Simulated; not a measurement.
# BaGe2: a trial structure relaxed

Where does BaGe2 go from the start given, structure listed in a database for this formula (Pnma, No. 62)?

Computed with an electronic-structure code (DFT PBE, scalar-relativistic, plane waves, PAW, unless a step's input says otherwise).

## (1) The starting structure

The structure is orthorhombic, space group Pnma (No. 62). Conventional cell: a = 9.201 Å, b = 6.866 Å, c = 11.734 Å, α = 90.00°, β = 90.00°, γ = 90.00°. Around Ba (site symmetry m) lie 11 Ge at 3.50 to 3.90 Å. Around Ba (site symmetry m) lie 9 Ge at 3.43 to 3.68 Å. Ge (site symmetry 1) has 3 Ge at 2.54 to 2.55 Å as nearest neighbours. Ge (site symmetry m) has 3 Ge at 2.55 to 2.58 Å as nearest neighbours. Ge (site symmetry m) has 3 Ge at 2.54 to 2.58 Å as nearest neighbours.

Structure file:

```xyz
24
Lattice="9.2007 0.0000 0.0000 0.0000 6.8659 0.0000 0.0000 0.0000 11.7344" Properties=species:S:1:pos:R:3 pbc="T T T"
Ba    7.7721    1.7165   10.6298
Ba    1.4286    5.1494    1.1046
Ba    3.1717    1.7165    6.9718
Ba    6.0290    5.1494    4.7626
Ba    0.1321    1.7165    3.6241
Ba    9.0686    5.1494    8.1103
Ba    4.7325    1.7165    2.2431
Ba    4.4682    5.1494    9.4913
Ge    7.4310    3.8786    1.7354
Ge    1.7697    0.4457    9.9990
Ge    2.8307    6.4202    4.1318
Ge    6.3700    2.9872    7.6026
Ge    1.7697    2.9872    9.9990
Ge    7.4310    6.4202    1.7354
Ge    6.3700    0.4457    7.6026
Ge    2.8307    3.8786    4.1318
Ge    0.7268    5.1494    4.7937
Ge    8.4739    1.7165    6.9407
Ge    5.3271    5.1494    1.0735
Ge    3.8736    1.7165   10.6609
Ge    2.7981    5.1494    6.3254
Ge    6.4026    1.7165    5.4090
Ge    7.3984    5.1494   11.2762
Ge    1.8023    1.7165    0.4582
```

## (2) Probe: one point at the start

The input, input.yaml:

```yaml
crystal:
  lattice:
    - [9.20070564, 0.0, 0.0]
    - [0.0, 6.86588645, 0.0]
    - [0.0, 0.0, 11.73438009]
  atoms:
    - { symbol: Ba, position: [0.84472396, 0.25, 0.90586686] }
    - { symbol: Ba, position: [0.15527604, 0.75, 0.09413314] }
    - { symbol: Ba, position: [0.34472396, 0.25, 0.59413314] }
    - { symbol: Ba, position: [0.65527604, 0.75, 0.40586686] }
    - { symbol: Ba, position: [0.01436251, 0.25, 0.30884328] }
    - { symbol: Ba, position: [0.98563749, 0.75, 0.69115672] }
    - { symbol: Ba, position: [0.51436251, 0.25, 0.19115672] }
    - { symbol: Ba, position: [0.48563749, 0.75, 0.80884328] }
    - { symbol: Ge, position: [0.80765759, 0.56491497, 0.14788883] }
    - { symbol: Ge, position: [0.19234241, 0.06491497, 0.85211117] }
    - { symbol: Ge, position: [0.30765759, 0.93508503, 0.35211117] }
    - { symbol: Ge, position: [0.69234241, 0.43508503, 0.64788883] }
    - { symbol: Ge, position: [0.19234241, 0.43508503, 0.85211117] }
    - { symbol: Ge, position: [0.80765759, 0.93508503, 0.14788883] }
    - { symbol: Ge, position: [0.69234241, 0.06491497, 0.64788883] }
    - { symbol: Ge, position: [0.30765759, 0.56491497, 0.35211117] }
    - { symbol: Ge, position: [0.07899283, 0.75, 0.40851434] }
    - { symbol: Ge, position: [0.92100717, 0.25, 0.59148566] }
    - { symbol: Ge, position: [0.57899283, 0.75, 0.09148566] }
    - { symbol: Ge, position: [0.42100717, 0.25, 0.90851434] }
    - { symbol: Ge, position: [0.30411662, 0.75, 0.53904821] }
    - { symbol: Ge, position: [0.69588338, 0.25, 0.46095179] }
    - { symbol: Ge, position: [0.80411662, 0.75, 0.96095179] }
    - { symbol: Ge, position: [0.19588338, 0.25, 0.03904821] }
basis:
  ecutwfc: 420
kpoints:
  mp_grid: { grid: [2, 4, 2] }
hamiltonian:
  xc: pbe
scf:
  occupations: { method: gaussian, width: 0.1 }
  lower_state_search: "off"
output:
  forces: true
  stress: true
  eigenvalues: true
```

Run with:

```console
dft run input.yaml --threads 4 --pin off --max-ram 10240MiB --backend cpu --events-out ev --progress --plain --runs-dir out
```

Standard output, cut to the lines that bear on the results:

```text
[...]
SCF converged after 8 iterations
Free energy (F): -116329.091107 eV
[...]
E sigma→0 (E₀):  -116329.091107 eV
Entropy (-TS):   -0.000000 eV (-0.000 meV/atom)
Fermi energy:    8.093496 eV
[...]
--- Forces (eV/Å), atoms counted from 1 ---
  atom   1  Ba     0.04931943     0.00000000    -0.00684250
  atom   2  Ba    -0.04931943     0.00000000     0.00684250
  atom   3  Ba     0.04931943     0.00000000     0.00684250
  atom   4  Ba    -0.04931943     0.00000000    -0.00684250
  atom   5  Ba    -0.01119536     0.00000000    -0.01067566
  atom   6  Ba     0.01119536     0.00000000     0.01067566
  atom   7  Ba    -0.01119536     0.00000000     0.01067566
  atom   8  Ba     0.01119536     0.00000000    -0.01067566
[...]
--- Stress (GPa, compression-positive) ---
        0.686859      -0.000000       0.000000
       -0.000000       0.495972       0.000000
        0.000000       0.000000       0.538092
  P = ⅓ Tr σ = 0.5736 GPa (5.736 kbar)
--- Band table (eV; the first three rows and the last of 12) ---
[...]
```

It took 30 s on 4 threads of Arm Neoverse V2, shared host; peak memory 3.4 GiB.

From the probe: pressure 0.6 GPa, largest force 0.51 eV/Å, gap on this mesh 0.65 eV. With stress or forces this large, a rough relaxation on a coarse mesh goes ahead of the careful one.

## (3) Rough relaxation on the coarse mesh

input.yaml: that of step 2 with these lines changed.

```diff
@@ -43 +43,6 @@
   eigenvalues: true
+relax:
+  adjacent_minimum: "off"
+  f_tol: 0.04
+  max_steps: 70
+  cell: { stress_tol: 0.4 }
```

Run with:

```console
dft run input.yaml --threads 4 --pin off --max-ram 10240MiB --backend cpu --events-out ev --progress --plain --runs-dir out
```

Standard output:

```text
Warning: RAYON_NUM_THREADS=4 ignored (pool sized by the plan → 4); use --threads N
Engine: dft, aarch64-unknown-linux-gnu
Pseudopotentials: kind: paw
Pseudopotential: Ba, paw, valence charge 10, recommended cutoff 420 eV (normal), Ba.paw
Pseudopotential: Ge, paw, valence charge 14, recommended cutoff 420 eV (normal), Ge.paw
Functional definition: PBE
  parameter kappa = 0.804
  parameter beta = 0.06672455060314922
  exchange = pbe_x(kappa = kappa, mu = beta*pi^2/3)
  correlation = pbe_c(beta = beta)
Crystal: 24 atoms, lattice volume = 741.273 Å³
Basis set: ecut = 420 eV, 14511 PW (Γ), exchange–correlation on 128×96×160 points (8 copies of the dense FFT grid, shifted against one another)
Bands: 183, of which v1, the nominal top of the filled ones, is band 152 counted from 1 (151 counted from 0)
Symmetry: 8 space group operations
Space group: Pnma (ITA 62), of the structure as read, at distance tolerance 9.1e-5 Å
k-points: 12 of 16
Non-local potential: Ba, projectors of the file, l = 0: 3, l = 1: 2, l = 2: 2, l = 3: 2
Non-local potential: Ge, projectors of the file, l = 0: 2, l = 1: 2, l = 2: 3, l = 3: 1
PAW form: soft (Blöchl's): semilocal exchange-correlation on the pseudo side does not see the compensation charge
PAW one-centre angular grid: Ba, 194 points (default); XC on 64 Gauss nodes
PAW one-centre angular grid: Ge, 590 points (default); XC on 64 Gauss nodes
Initial density: superposition of atomic densities (neutral atoms: chi_scale 0, normalization atom), corrected by the library's trained network
Initial wavefunctions: pseudopotential atomic-orbital guess
Functional: x = pbe(κ = 0.804, μ = 0.2195149727645171), c = pbe(β = 0.06672455060314922)
SCF iter   1: F=—  HF=-116329.142559 eV  |F-HF|=—  |Δ(HF+E_count)|=         —  Δρ=2.74e-3  dr2=2.24e-1  ethr=1.77e-3  ⟨swp⟩=8.9  Hψ=9621  notcnv=0
preconditioner: auto → Resta (q_TF=auto, 2.352 Å⁻¹)  ε∞=3.4  [insulator: Δε(μ)=0.714 eV  Ē_g=9.921 eV  σ=0.100 eV  W_gap=1.00  n_scr=178 (ndim 8)  ℏωp=15.4 eV  f_vac=0.000  D(μ)=0.00/eV (n_scr^D=0)  ε∞_Penn≈3.4]
SCF iter   2: F=—  HF=-116329.093924 eV  |F-HF|=—  |Δ(HF+E_count)|=   4.86e-2  Δρ=1.46e-3  dr2=2.79e-2  ethr=7.36e-5  ⟨swp⟩=3.0  Hψ=4260  notcnv=0  defer=25
SCF iter   3: F=—  HF=-116329.090738 eV  |F-HF|=—  |Δ(HF+E_count)|=   3.19e-3  Δρ=7.24e-4  dr2=4.93e-3  ethr=9.17e-6  ⟨swp⟩=2.0  Hψ=3627  notcnv=0  defer=25
SCF iter   4: F=—  HF=-116329.090420 eV  |F-HF|=—  |Δ(HF+E_count)|=   3.19e-4  Δρ=3.01e-4  dr2=8.00e-4  ethr=1.62e-6  ⟨swp⟩=2.0  Hψ=3627  notcnv=0  defer=25
SCF iter   5: F=—  HF=-116329.090761 eV  |F-HF|=—  |Δ(HF+E_count)|=   3.41e-4  Δρ=5.87e-5  dr2=3.00e-5  ethr=2.63e-7  ⟨swp⟩=2.0  Hψ=2633  notcnv=0  defer=25
SCF iter   6: F=—  HF=-116329.091106 eV  |F-HF|=—  |Δ(HF+E_count)|=   3.45e-4  Δρ=1.47e-5  dr2=3.44e-6  ethr=9.86e-9  ⟨swp⟩=2.0  Hψ=3627  notcnv=0  defer=25
SCF iter   7: F=—  HF=-116329.091107 eV  |F-HF|=—  |Δ(HF+E_count)|=   7.28e-7  Δρ=6.38e-6  dr2=3.59e-7  ethr=1.13e-9  ⟨swp⟩=2.0  Hψ=3627  notcnv=0  defer=25
SCF iter   8: F=-116329.091107 eV  HF=-116329.091107 eV  |F-HF|=2.52e-8  |Δ(HF+E_count)|=   4.94e-8  Δρ=2.24e-6  dr2=4.84e-8  ethr=3.29e-11  ⟨swp⟩=10.9  Hψ=11480  notcnv=0
SCF 1 converged in 8 iterations: F = -116329.091107 eV  dr2 = 4.84e-8
relax step   1: F+E_penalty+E_count = -116329.09110712 eV  Δ(F+E_penalty+E_count) = +0.000e0 eV  max|allowed force component| = 4.853e-1 eV/Å  Δτ_max = 0.0000 Å  P = +0.574 GPa  Ω = 741.273 Å³  (8 SCF iters, dr2 threshold 1.00e-7 eV, accepted)
[... 13 lines left out ...]
relax step   2: F+E_penalty+E_count = -116329.18841173 eV  Δ(F+E_penalty+E_count) = -9.730e-2 eV  max|allowed force component| = 3.107e-2 eV/Å  Δτ_max = 0.0346 Å  P = +0.090 GPa  Ω = 737.962 Å³  energy of the carried Pulay correction = +2.769e-4 eV  (6 SCF iters, dr2 threshold 2.40e-6 eV, accepted)
[... 9 lines left out ...]
relax step   3: F+E_penalty+E_count = -116329.18811151 eV  Δ(F+E_penalty+E_count) = +3.002e-4 eV  max|allowed force component| = 3.106e-2 eV/Å  Δτ_max = 0.0000 Å  P = +0.090 GPa  Ω = 737.962 Å³  stress off target by 1.13e-1 GPa  SCF on the basis re-selected at this cell (its energy is not comparable with the rows above)  (4 SCF iters)
basis re-selected at this cell: Δ(F+E_penalty+E_count) = +3.002e-4 eV, ΔP = -0.000 GPa vs the last step (what re-selecting the basis moved, of the pressure what is left beyond the Pulay correction that the steps carried, after the strain that the cell walked since its last selection, with what the two solves' SCF thresholds leave and, on support functions, any second-order correction that the steps lacked; it is no measure of the basis error at this ecutwfc). This SCF's stress stands 1.13e-1 GPa from its target on what of the cell is left free (relax.cell.stress_tol is 4.00e-1 GPa) and its largest allowed force component is 3.11e-2 eV/Å (relax.f_tol is 4.00e-2 eV/Å): within both
SCF converged after 4 iterations
Free energy (F): -116329.188112 eV
Harris-Foulkes:  -116329.188111 eV  (|F-HF|=1.19e-7)
Internal energy: -116329.188106 eV  (E = F + TS)
E sigma→0 (E₀):  -116329.188109 eV
Entropy (-TS):   -0.000006 eV (-0.000 meV/atom)
Fermi energy:    8.105637 eV
--- Per-component energies (eV) ---
  E_band       = -2808.734924
  E_kinetic    = 3119.792428
  E_local      = -47122.163024  (includes V_loc(G=0)·N_el)
  E_nonlocal   = 7123.436830
  E_hartree    = 20716.194639
  E_xc         = -2554.979569
  E_vxc        = -2119.221555  (∫ρ·V_xc dr)
  E_paw        = -74096.267240  (= ΣΔE_a)
  E_vpaw       = -5242.977682  (= ΣTr[D̂ρ^β])
  E_aug_tail   = 0.004678  (compensation charges beyond the density's cutoff)
  E_ewald      = -23515.206849
  E_smearing   = -0.000006  (= −TS)
  E_closure    = 0.000000  (closes the sum)
  Σ components = -116329.188112   (vs F -116329.188112, Δ=0.00e0)
--- Forces (eV/Å), atoms counted from 1 ---
  atom   1  Ba    -0.00031547    -0.00000000     0.00460945
  atom   2  Ba     0.00031547     0.00000000    -0.00460945
  atom   3  Ba    -0.00031547     0.00000000    -0.00460945
  atom   4  Ba     0.00031547    -0.00000000     0.00460945
  atom   5  Ba     0.01320052    -0.00000000     0.00804544
  atom   6  Ba    -0.01320052     0.00000000    -0.00804544
  atom   7  Ba     0.01320052     0.00000000    -0.00804544
  atom   8  Ba    -0.01320052    -0.00000000     0.00804544
  atom   9  Ge    -0.00681633     0.00987876     0.00310297
  atom  10  Ge     0.00681633     0.00987876    -0.00310297
  atom  11  Ge    -0.00681633    -0.00987876    -0.00310297
  atom  12  Ge     0.00681633    -0.00987876     0.00310297
  atom  13  Ge     0.00681633    -0.00987876    -0.00310297
  atom  14  Ge    -0.00681633    -0.00987876     0.00310297
  atom  15  Ge     0.00681633     0.00987876     0.00310297
  atom  16  Ge    -0.00681633     0.00987876    -0.00310297
  atom  17  Ge     0.03105831     0.00000000    -0.02646380
  atom  18  Ge    -0.03105831    -0.00000000     0.02646380
  atom  19  Ge     0.03105831    -0.00000000     0.02646380
  atom  20  Ge    -0.03105831     0.00000000    -0.02646380
  atom  21  Ge     0.01647577    -0.00000000     0.00428640
  atom  22  Ge    -0.01647577     0.00000000    -0.00428640
  atom  23  Ge     0.01647577     0.00000000    -0.00428640
  atom  24  Ge    -0.01647577    -0.00000000     0.00428640
  max |Σ_I F_I| component: 3.47e-18 eV/Å
--- Stress (GPa, compression-positive) ---
        0.103437      -0.000000      -0.000000
       -0.000000       0.112572      -0.000000
       -0.000000      -0.000000       0.054291
  P = ⅓ Tr σ = 0.0901 GPa (0.901 kbar)
--- Band table (eV; the first three rows and the last of 12) ---
  k-point 0: bands = ["-19.9574", "-19.9482", "-19.9469", "-19.9468", "-19.9312", "-19.9283", "-19.9258", "-19.9251", "-16.1200", "-16.1200", "-16.1200", "-16.1196", "-16.0653", "-16.0653", "-16.0651", "-16.0650", "-16.0646", "-16.0646", "-16.0644", "-16.0643", "-16.0615", "-16.0615", "-16.0614", "-16.0613", "-16.0392", "-16.0387", "-16.0384", "-16.0382", "-16.0316", "-16.0309", "-16.0305", "-16.0303", "-15.9886", "-15.9884", "-15.9879", "-15.9879", "-15.9790", "-15.9784", "-15.9782", "-15.9781", "-15.9633", "-15.9632", "-15.9631", "-15.9626", "-15.9366", "-15.9365", "-15.9359", "-15.9359", "-15.9358", "-15.9356", "-15.9355", "-15.9354", "-15.9307", "-15.9306", "-15.9305", "-15.9304", "-15.9280", "-15.9279", "-15.9278", "-15.9278", "-15.9226", "-15.9225", "-15.9225", "-15.9225", "-15.8859", "-15.8856", "-15.8855", "-15.8855", "-15.8740", "-15.8739", "-15.8737", "-15.8736", "-15.8675", "-15.8675", "-15.8675", "-15.8673", "-15.8673", "-15.8669", "-15.8668", "-15.8664", "-15.8431", "-15.8430", "-15.8419", "-15.8419", "-15.8373", "-15.8368", "-15.8366", "-15.8364", "-5.4451", "-5.4380", "-5.3775", "-5.3662", "-5.3320", "-5.3038", "-5.2947", "-5.2826", "-5.2708", "-5.2558", "-5.2393", "-5.2242", "-5.2213", "-5.1721", "-5.1564", "-5.1548", "-5.1463", "-5.1432", "-5.1372", "-5.1223", "-5.1140", "-5.1116", "-5.0970", "-5.0961", "-3.1458", "-2.8674", "-2.8065", "-2.7984", "0.8945", "0.9396", "1.1997", "1.2037", "1.2563", "1.2755", "1.2986", "1.3393", "1.3781", "1.4546", "1.4597", "1.5881", "4.4520", "5.3254", "5.4521", "5.5370", "5.6609", "5.8147", "6.0541", "6.0633", "6.1938", "6.2257", "6.2338", "6.2754", "6.4667", "6.4712", "6.5166", "6.5704", "6.8194", "6.8412", "6.8892", "6.9558", "7.2326", "7.4084", "7.4623", "7.5794", "8.7129", "8.7612", "9.1117", "9.2163", "9.2342", "9.5381", "9.6262", "9.7582", "9.7825", "10.0314", "10.2465", "10.2673", "10.3073", "10.4037", "10.6576", "10.7717", "10.8162", "10.8777", "10.9003", "11.0278", "11.1469", "11.1913", "11.2328", "11.2638", "11.3128", "11.3837", "11.5792", "11.6699", "11.7640", "11.7712", "11.8302"]
[... 3 lines left out ...]
--- Relaxed structure (2 steps of the walk, 2 accepted, 1 SCFs on fresh bases) ---
  F+E_penalty+E_count = -116329.18811151 eV   max|allowed force component| = 3.106e-2 eV/Å   (the final SCF, on the basis selected at the relaxed cell)
  cell:  # Å, volume = 737.9620 Å³
    - [9.216731194038243, 3.915906523709609e-34, -6.265450437935374e-33]
    - [2.922185601038792e-34, 6.8469592644550135, 7.30546400259698e-35]
    - [-7.990819373044373e-33, 1.2485655270381833e-34, 11.69389850160456]
  atoms:
    - { symbol: Ba, position: [0.8482724646967927, 0.25, 0.9059107129391022] }
    - { symbol: Ba, position: [0.15172753530320737, 0.7500000000000001, 0.09408928706089768] }
    - { symbol: Ba, position: [0.3482724646967927, 0.25, 0.5940892870608976] }
    - { symbol: Ba, position: [0.6517275353032074, 0.7500000000000001, 0.4059107129391023] }
    - { symbol: Ba, position: [0.013782885547711895, 0.25, 0.3090651404436661] }
    - { symbol: Ba, position: [0.9862171144522882, 0.7500000000000001, 0.6909348595563337] }
    - { symbol: Ba, position: [0.5137828855477119, 0.25, 0.1909348595563338] }
    - { symbol: Ba, position: [0.48621711445228816, 0.7500000000000001, 0.8090651404436662] }
    - { symbol: Ge, position: [0.8073772652759384, 0.5619399538718474, 0.14947062065006336] }
    - { symbol: Ge, position: [0.1926227347240617, 0.06193995387184723, 0.8505293793499364] }
    - { symbol: Ge, position: [0.30737726527593834, 0.9380600461281527, 0.35052937934993655] }
    - { symbol: Ge, position: [0.6926227347240617, 0.43806004612815275, 0.6494706206500633] }
    - { symbol: Ge, position: [0.1926227347240617, 0.43806004612815275, 0.8505293793499364] }
    - { symbol: Ge, position: [0.8073772652759384, 0.9380600461281527, 0.14947062065006336] }
    - { symbol: Ge, position: [0.6926227347240617, 0.06193995387184723, 0.6494706206500633] }
    - { symbol: Ge, position: [0.30737726527593834, 0.5619399538718474, 0.35052937934993655] }
    - { symbol: Ge, position: [0.07532228322506289, 0.7500000000000001, 0.4078620560663947] }
    - { symbol: Ge, position: [0.924677716774937, 0.25, 0.5921379439336052] }
    - { symbol: Ge, position: [0.575322283225063, 0.7500000000000001, 0.09213794393360518] }
    - { symbol: Ge, position: [0.42467771677493715, 0.25, 0.9078620560663946] }
    - { symbol: Ge, position: [0.3044218958025911, 0.7500000000000001, 0.5410530954781134] }
    - { symbol: Ge, position: [0.695578104197409, 0.25, 0.4589469045218865] }
    - { symbol: Ge, position: [0.8044218958025912, 0.7500000000000001, 0.9589469045218865] }
    - { symbol: Ge, position: [0.19557810419740898, 0.25, 0.041053095478113436] }
```

Run time: 1.9 min. Hardware: 4 threads of Arm Neoverse V2, shared host; peak memory 3.4 GiB.

The steps of the relaxation:

```csv
step,E - E(step 1) (eV/cell),largest force component (eV/Å),pressure (GPa),volume (Å³)
1,0.0000,0.4853,0.57,741.27
2,-0.0973,0.0311,0.09,737.96
3,-0.0970,0.0311,0.09,737.96
```

Step 1 is the start. Step 3 repeats the geometry before it on a plane-wave basis chosen anew for that cell, so its energy need not be comparable with the rows above.

|  | before | after | change |
| --- | --- | --- | --- |
| a (Å) | 9.201 | 9.217 | +0.2 % |
| b (Å) | 6.866 | 6.847 | -0.3 % |
| c (Å) | 11.734 | 11.694 | -0.3 % |
| volume (Å³/atom) | 30.89 | 30.75 | -0.4 % |
| shortest distance (Å) | 2.535 | 2.573 | +1.5 % |
| space group (0.01 Å) | Pnma | Pnma | same |

Forces and stress were held to the start's 8 operations: a distortion of lower symmetry was not tested.

(Part 1 of 2 ends here.)
